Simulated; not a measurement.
This session for a comparison of functionals at one structure of Na3Ga, space group Pm-3m with the program, Python API holds a mistake.

Interactive session:
```pycon
>>> import dft as az
>>> lattice = az.Lattice.of(
...     [4.83193, 0.0, 0.0],
...     [0.0, 4.83193, 0.0],
...     [0.0, 0.0, 4.83193],
... )
>>> sites = [
...     ("Na", [0.5, 0.0, 0.5]),
...     ("Na", [0.0, 0.5, 0.5]),
...     ("Na", [0.5, 0.5, 0.0]),
...     ("Ga", [0.0, 0.0, 0.0]),
... ]
>>> na3ga = az.Crystal(lattice=lattice)
>>> for symbol, position in sites:
...     na3ga = na3ga.atom(symbol, position)
...
>>> model = (
...     na3ga.calculation()
...     .basis(450)
...     .kpoints(1, 1, 1)
...     .occupations(az.OccupationsMethod.COLD, width=0.15)
...     .scf(max_iterations=75)
... )
>>> rows = []
>>> for value in ["blyp", "lda", "pbesol"]:
...     rep = model.functional(value).run().report
...     rows.append((value, rep["free_energy_ev"] / len(rep["lattice"]["sites"]), rep["n_iterations"], rep["n_kpoints"]))
...
>>> print("  functional   F/atom (eV)    iterations      k-points")
  functional   F/atom (eV)    iterations      k-points
>>> for row in rows:
...     print(f"{str(row[0]):>12s}  {row[1]:12.5f}  {row[2]:12d}  {row[3]:12d}")
...
        blyp   -2064.32140             8             1
         lda   -2025.61271             8             1
      pbesol   -2041.59155             8             1
```

No error stopped it. What is wrong with the input all the same?

The fault: a single k-point is too coarse for this small cell. Mended:

```diff
--- before
+++ after
@@
     .basis(450)
-    .kpoints(1, 1, 1)
+    .kpoints(5, 5, 5)
     .occupations(az.OccupationsMethod.COLD, width=0.15)
```

Interactive session:
```pycon
[earlier lines as before]
>>> model = (
...     na3ga.calculation()
...     .basis(450)
...     .kpoints(5, 5, 5)
...     .occupations(az.OccupationsMethod.COLD, width=0.15)
...     .scf(max_iterations=75)
... )
>>> rows = []
>>> for value in ["blyp", "lda", "pbesol"]:
...     rep = model.functional(value).run().report
...     rows.append((value, rep["free_energy_ev"] / len(rep["lattice"]["sites"]), rep["n_iterations"], rep["n_kpoints"]))
...
>>> print("  functional   F/atom (eV)    iterations      k-points")
  functional   F/atom (eV)    iterations      k-points
>>> for row in rows:
...     print(f"{str(row[0]):>12s}  {row[1]:12.5f}  {row[2]:12d}  {row[3]:12d}")
...
        blyp   -2065.27635             8            10
         lda   -2026.62882             7            10
      pbesol   -2042.62957             7            10
```

Reading the output:
- BLYP can be off by several per cent in the lattices of metals, and by several GPa in the pressure at a fixed cell.
- For a metal this k-point mesh is coarse: on a finer one energies can move by several to tens of meV an atom and pressures by half a GPa or more, differences at one mesh by less.
- The structure comes from a database of computed cells and needn't be a stable or known phase.
- Total energies of different functionals can't be compared; pressures, moments and gaps at this one structure can.
- Wall time of the script: 4.6 s on 1 thread of Arm Neoverse V2 (shared host), peak memory 0.38 GiB.
